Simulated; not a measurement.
# AlGeH₇Si: single points with varied inputs

Aim: run AlGeH₇Si under a spread of inputs, and see what each costs and gives.

The runs use an electronic-structure code, Gaussian basis; the settings change from run to run.

### 1 The molecule

An earlier PBE0-D4 in a triple-zeta def2 set relaxation fixed the geometry.

SMILES `[SiH3][AlH][GeH3]`, 10 atoms, charge 0, spin multiplicity 1.

Atoms are counted from 1 here; the program's logs count them from 0.

Bond lengths: Si1–Al2 2.457 Å, Si1–H4 1.492 Å, Si1–H5 1.490 Å, Si1–H6 1.492 Å, Al2–Ge3 2.481 Å, Al2–H7 1.590 Å, Ge3–H8 1.543 Å, Ge3–H9 1.543 Å, Ge3–H10 1.541 Å. Angles: Al2–Si1–H4 110.2°, Al2–Si1–H5 114.0°, Al2–Si1–H6 110.1°, H4–Si1–H5 107.7°, H4–Si1–H6 106.9°, H5–Si1–H6 107.7°, Si1–Al2–Ge3 118.6°, Si1–Al2–H7 121.3°, Ge3–Al2–H7 120.1°, Al2–Ge3–H8 111.0°, Al2–Ge3–H9 111.0°, Al2–Ge3–H10 114.4°, H8–Ge3–H9 106.0°, H8–Ge3–H10 107.0°, H9–Ge3–H10 107.0°.

### 2 PBE-QIDH/cc-pVDZ

Set apart from the defaults: atoms shaken by 0.15 Å, a grid of angular degree 11, a point charge of 1.00 e beside it, high accuracy.

Contents of in.yaml:

```yaml
crystal:
  periodic: [false, false, false]
  atoms:
    - {symbol: Si, position_ang: [-1.402491, 1.232287, -0.907410]}
    - {symbol: Al, position_ang: [1.026588, 0.408200, -0.427879]}
    - {symbol: Ge, position_ang: [1.018992, -1.394014, 1.541875]}
    - {symbol: H, position_ang: [-2.532215, 0.064247, -0.791117]}
    - {symbol: H, position_ang: [-1.865430, 2.066580, -2.088456]}
    - {symbol: H, position_ang: [-1.755916, 2.141882, 0.279517]}
    - {symbol: H, position_ang: [2.221902, 0.496287, -1.794968]}
    - {symbol: H, position_ang: [0.236079, -2.410152, 1.079296]}
    - {symbol: H, position_ang: [1.132204, -0.444057, 2.462080]}
    - {symbol: H, position_ang: [2.499650, -1.916949, 1.155618]}
basis:
  gaussian: {orbitals: cc-pVDZ, final_grid: {core_spheres: 5, valence_spheres: 4, degree: 11}, point_charges: [{charge: 1.00, position_ang: [7.064, -0.089, 0.678]}]}
hamiltonian: {xc: {name: PBE-QIDH}}
accuracy: high
```

The run is started by

```console
dft run in.yaml --threads 2 --pin off --events-out ev --progress --plain --max-ram 4352MiB
```

Standard output:

```text
Functional definition: PBE-QIDH
  name "PBE-QIDH"
  cite "Brémond, Sancho-García, Pérez-Jiménez & Adamo, J. Chem. Phys. 141, 031101 (2014) doi:10.1063/1.4890314"
  cite "Perdew, Burke & Ernzerhof, Phys. Rev. Lett. 77, 3865 (1996) doi:10.1103/PhysRevLett.77.3865"
  parameter a = 3^(-1/3)
  parameter c = 1/3
  exchange = (1 - a)*pbe_x + a*exact_x
  correlation = (1 - c)*pbe_c + c*(mp2_os + mp2_ss)
2289 factors; integrals over basis functions are off by at most 7.9e-9 eV
mean field evaluation 1: about -71069.8885 eV, gradient 1.1e1 eV
mean field evaluation 2: about -71069.9167 eV, gradient 1.1e1 eV
mean field evaluation 4: about -71070.6284 eV, gradient 9.6e-1 eV
mean field evaluation 8: about -71070.6346 eV, gradient 7.0e-3 eV
mean field evaluation 16: about -71070.6346 eV, gradient 1.2e-5 eV
mean field -71070.63461147 eV, -2611.7976485651 hartree, gradient 9.3e-8 eV, S^2 0.000000; 0 other end points of the search recorded, 0 dependent functions left out
19 core orbitals not correlated: weight in the atoms' cores, before any rotation towards them, 1.000 or more for the frozen orbitals, at most 0.000 for the correlated occupied ones
reference -71070.63461352 eV, -2611.7976486404 hartree; 14, 14 occupied and 65, 65 virtual orbitals, 2289 factors
second order -9.37060980 eV of doubles, -0.00000000 eV of singles
Total energy: -71073.75815012 eV, -2611.9124364933 hartree
```

Wall time 10 s (2 threads of Intel Xeon at 2.50GHz, shared host); peak memory 0.4 GiB.

### 3 BHLYP/cc-pVTZ

Options: multiplicity 3, D3(BJ) dispersion, high accuracy, the search for lower states set to light.

Contents of in.yaml:

```yaml
crystal:
  periodic: [false, false, false]
  atoms:
    - {symbol: Si, position_ang: [-1.514184, 1.190980, -0.917180]}
    - {symbol: Al, position_ang: [0.727288, 0.203162, -0.719107]}
    - {symbol: Ge, position_ang: [1.204140, -1.277142, 1.213656]}
    - {symbol: H, position_ang: [-2.548729, 0.116587, -0.962324]}
    - {symbol: H, position_ang: [-1.695324, 2.045572, -2.123960]}
    - {symbol: H, position_ang: [-1.812700, 2.029146, 0.280891]}
    - {symbol: H, position_ang: [1.858640, 0.498392, -1.796917]}
    - {symbol: H, position_ang: [0.237857, -2.480190, 1.240653]}
    - {symbol: H, position_ang: [0.990961, -0.530166, 2.547248]}
    - {symbol: H, position_ang: [2.635149, -1.847340, 1.240141]}
basis:
  gaussian: {orbitals: cc-pVTZ}
magnetization: {spin_polarized: true, initial_magnetization: 2}
hamiltonian: {xc: {name: BHLYP}, dispersion: d3bj}
accuracy: high
scf: {lower_state_search: light}
output: {forces: true}
```

Launched as before.

Standard output, cut to the lines that bear on the results:

```text
Functional definition: BHLYP
  name "BHLYP"
  cite "Becke, J. Chem. Phys. 98, 1372 (1993) doi:10.1063/1.464304"
  cite "Becke, Phys. Rev. A 38, 3098 (1988) doi:10.1103/PhysRevA.38.3098"
  cite "Lee, Yang & Parr, Phys. Rev. B 37, 785 (1988) doi:10.1103/PhysRevB.37.785"
[...]
3617 factors; integrals over basis functions are off by at most 4.9e-9 eV
[...]
mean field -71103.95935856 eV, -2613.0223104326 hartree, gradient 8.9e-8 eV, S^2 2.012891; 2 other end points of the search recorded, 0 dependent functions left out
[...]
reference -71103.95939422 eV, -2613.0223117430 hartree; 34, 32 occupied and 175, 177 virtual orbitals, 3617 factors
Total energy: -71104.27613988 eV, -2613.0339519313 hartree
Atom 0 at    -1.514184     1.190980    -0.917180 Å, force    -1.397501     0.192827     0.521886 eV/Å
Atom 1 at     0.727288     0.203162    -0.719107 Å, force     1.246907     0.258710    -1.110134 eV/Å
Atom 2 at     1.204140    -1.277142     1.213656 Å, force    -0.486166    -0.603385     1.176539 eV/Å
Atom 3 at    -2.548729     0.116587    -0.962324 Å, force     0.239831     0.104850     0.018342 eV/Å
Atom 4 at    -1.695324     2.045572    -2.123960 Å, force     0.518499    -0.256820     0.089651 eV/Å
Atom 5 at    -1.812700     2.029146     0.280891 Å, force     0.132672    -0.157825    -0.156185 eV/Å
Atom 6 at     1.858640     0.498392    -1.796917 Å, force    -0.224773    -0.000762     0.131205 eV/Å
Atom 7 at     0.237857    -2.480190     1.240653 Å, force     0.058821     0.143499    -0.087557 eV/Å
Atom 8 at     0.990961    -0.530166     2.547248 Å, force     0.007640     0.008557    -0.175999 eV/Å
Atom 9 at     2.635149    -1.847340     1.240141 Å, force    -0.095929     0.310350    -0.407748 eV/Å
Dipole moment:    -0.245959    -0.033308     0.190097 e Å
```

Run time: 1.8 min. Hardware: 2 threads of Intel Xeon at 2.50GHz, shared host; peak memory 1.5 GiB.

Largest force 1.689 eV/Å, dipole 1.50 D, ⟨S²⟩ 2.013.

### 4 SPW92/def2-TZVPD

This run has atoms shaken by 0.08 Å, the search for lower states set to light.

Contents of in.yaml:

```yaml
crystal:
  periodic: [false, false, false]
  atoms:
    - {symbol: Si, position_ang: [-1.531300, 1.096437, -0.903320]}
    - {symbol: Al, position_ang: [0.841001, 0.194682, -0.789565]}
    - {symbol: Ge, position_ang: [1.164501, -1.247829, 1.215304]}
    - {symbol: H, position_ang: [-2.468126, 0.192633, -0.989354]}
    - {symbol: H, position_ang: [-1.508025, 2.185791, -2.106044]}
    - {symbol: H, position_ang: [-1.821444, 1.950659, 0.323440]}
    - {symbol: H, position_ang: [1.846663, 0.445740, -1.804234]}
    - {symbol: H, position_ang: [0.278906, -2.528972, 1.192705]}
    - {symbol: H, position_ang: [0.980822, -0.478367, 2.546274]}
    - {symbol: H, position_ang: [2.654565, -1.811492, 1.307837]}
basis:
  gaussian: {orbitals: def2-TZVPD}
hamiltonian: {xc: {name: SPW92}}
scf: {lower_state_search: light}
```

The command is unchanged.

Standard output:

```text
Functional definition: SPW92
  name "SPW92"
  cite "Dirac, Proc. Camb. Phil. Soc. 26, 376 (1930) doi:10.1017/S0305004100016108"
  cite "Slater, Phys. Rev. 81, 385 (1951) doi:10.1103/PhysRev.81.385"
  cite "Perdew & Wang, Phys. Rev. B 45, 13244 (1992) doi:10.1103/PhysRevB.45.13244"
  exchange = slater_x
  correlation = pw_c
1269 factors; their error is unknown
mean field evaluation 1: about -70955.0034 eV, gradient 3.4e1 eV
mean field evaluation 2: about -70955.6868 eV, gradient 3.4e1 eV
mean field evaluation 4: about -70957.7093 eV, gradient 1.2e0 eV
mean field evaluation 8: about -70957.7030 eV, gradient 1.1e-1 eV
mean field evaluation 16: about -70957.7030 eV, gradient 2.6e-5 eV
mean field -70957.70304646 eV, -2607.6474900989 hartree, gradient 2.6e-5 eV, S^2 0.000000; 0 other end points of the search recorded, 0 dependent functions left out
reference -70957.70310276 eV, -2607.6474921678 hartree; 33, 33 occupied and 170, 170 virtual orbitals, 1269 factors
Total energy: -70957.70310276 eV, -2607.6474921678 hartree
```

Wall time 3.8 s (2 threads of Intel Xeon at 2.50GHz, shared host); peak memory 0.27 GiB.

### 5 B3LYP5/6-31G

This run has charge +1, multiplicity 2, finite nuclei.

Contents of in.yaml:

```yaml
crystal:
  periodic: [false, false, false]
  atoms:
    - {symbol: Si, position_ang: [-1.514184, 1.190980, -0.917180]}
    - {symbol: Al, position_ang: [0.727288, 0.203162, -0.719107]}
    - {symbol: Ge, position_ang: [1.204140, -1.277142, 1.213656]}
    - {symbol: H, position_ang: [-2.548729, 0.116587, -0.962324]}
    - {symbol: H, position_ang: [-1.695324, 2.045572, -2.123960]}
    - {symbol: H, position_ang: [-1.812700, 2.029146, 0.280891]}
    - {symbol: H, position_ang: [1.858640, 0.498392, -1.796917]}
    - {symbol: H, position_ang: [0.237857, -2.480190, 1.240653]}
    - {symbol: H, position_ang: [0.990961, -0.530166, 2.547248]}
    - {symbol: H, position_ang: [2.635149, -1.847340, 1.240141]}
basis:
  gaussian: {orbitals: 6-31G, nuclear_model: gaussian}
total_charge: 1
magnetization: {spin_polarized: true, initial_magnetization: 1}
hamiltonian: {xc: {name: B3LYP5}}
```

Same command.

Standard output, cut to the lines that bear on the results:

```text
Functional definition: B3LYP5
  name "B3LYP5"
  cite "Stephens, Devlin, Chabalowski & Frisch, J. Phys. Chem. 98, 11623 (1994) doi:10.1021/j100096a001"
  cite "Becke, Phys. Rev. A 38, 3098 (1988) doi:10.1103/PhysRevA.38.3098"
  cite "Lee, Yang & Parr, Phys. Rev. B 37, 785 (1988) doi:10.1103/PhysRevB.37.785"
  cite "Vosko, Wilk & Nusair, Can. J. Phys. 58, 1200 (1980) doi:10.1139/p80-159"
[...]
752 factors; integrals over basis functions are off by at most 4.5e-4 eV
[...]
mean field -71080.92563100 eV, -2612.1758365574 hartree, gradient 7.4e-6 eV, S^2 0.753708; 2 other end points of the search recorded, 0 dependent functions left out
reference -71080.92593432 eV, -2612.1758477041 hartree; 33, 32 occupied and 36, 37 virtual orbitals, 752 factors
Total energy: -71080.92593432 eV, -2612.1758477041 hartree
```

Wall time 4.8 s (2 threads of Intel Xeon at 2.50GHz, shared host).

⟨S²⟩ 0.754.

### 6 rPW86-PBE/def2-SVPD

This run has unrestricted orbitals, atoms shaken by 0.08 Å, rVV10 dispersion.

Contents of in.yaml:

```yaml
crystal:
  periodic: [false, false, false]
  atoms:
    - {symbol: Si, position_ang: [-1.583973, 1.194964, -1.046020]}
    - {symbol: Al, position_ang: [0.824430, 0.328311, -0.891247]}
    - {symbol: Ge, position_ang: [1.161118, -1.157240, 1.121510]}
    - {symbol: H, position_ang: [-2.613331, 0.183026, -1.020065]}
    - {symbol: H, position_ang: [-1.531592, 1.992057, -2.036960]}
    - {symbol: H, position_ang: [-1.856912, 2.150935, 0.427082]}
    - {symbol: H, position_ang: [1.889991, 0.343692, -1.911043]}
    - {symbol: H, position_ang: [0.157021, -2.388820, 1.280750]}
    - {symbol: H, position_ang: [1.053063, -0.464408, 2.565690]}
    - {symbol: H, position_ang: [2.617919, -1.790452, 1.063681]}
basis:
  gaussian: {orbitals: def2-SVPD}
magnetization: {spin_polarized: true, initial_magnetization: 0}
hamiltonian: {xc: {name: rPW86-PBE}, dispersion: rvv10}
output: {forces: true}
```

The command is unchanged.

Standard output, cut to the lines that bear on the results:

```text
Functional definition: rPW86-PBE+rVV10
  name "rPW86-PBE+rVV10"
  cite "Murray, Lee & Langreth, J. Chem. Theory Comput. 5, 2754 (2009) doi:10.1021/ct900365q"
  cite "Perdew, Burke & Ernzerhof, Phys. Rev. Lett. 77, 3865 (1996) doi:10.1103/PhysRevLett.77.3865"
  cite "Vydrov & Van Voorhis, J. Chem. Phys. 133, 244103 (2010) doi:10.1063/1.3521275"
  cite "Sabatini, Gorni & de Gironcoli, Phys. Rev. B 87, 041108(R) (2013) doi:10.1103/PhysRevB.87.041108"
  parent "pbe"
[...]
1314 factors; their error is unknown
[...]
mean field -71124.46055993 eV, -2613.7757156864 hartree, gradient 6.1e-5 eV, S^2 0.000000; 0 other end points of the search recorded, 0 dependent functions left out
[...]
reference -71124.46071309 eV, -2613.7757213152 hartree; 33, 33 occupied and 109, 109 virtual orbitals, 1314 factors
Total energy: -71124.46071309 eV, -2613.7757213152 hartree
Atom 0 at    -1.583973     1.194964    -1.046020 Å, force     1.412863    -1.904285     7.077264 eV/Å
Atom 1 at     0.824430     0.328311    -0.891247 Å, force    -2.294692    -0.549570     1.749299 eV/Å
Atom 2 at     1.161118    -1.157240     1.121510 Å, force     0.260549    -0.190957     0.593030 eV/Å
Atom 3 at    -2.613331     0.183026    -1.020065 Å, force    -0.746090    -0.711495    -0.201830 eV/Å
Atom 4 at    -1.531592     1.992057    -2.036960 Å, force    -0.398606     4.055839    -5.068425 eV/Å
Atom 5 at    -1.856912     2.150935     0.427082 Å, force     0.387406    -1.281725    -2.075703 eV/Å
Atom 6 at     1.889991     0.343692    -1.911043 Å, force     1.379904     0.257379    -1.357705 eV/Å
Atom 7 at     0.157021    -2.388820     1.280750 Å, force     0.282721     0.408502    -0.227372 eV/Å
Atom 8 at     1.053063    -0.464408     2.565690 Å, force     0.077416    -0.157006    -0.608807 eV/Å
Atom 9 at     2.617919    -1.790452     1.063681 Å, force    -0.361469     0.073316     0.120249 eV/Å
Dipole moment:    -0.012881     0.182136    -0.352342 e Å
```

Run time: 29 s. Hardware: 2 threads of Intel Xeon at 2.50GHz, shared host; peak memory 0.37 GiB.

Largest force 7.464 eV/Å, dipole 1.91 D, ⟨S²⟩ 0.000.

(Continued in part 2 of 2.)
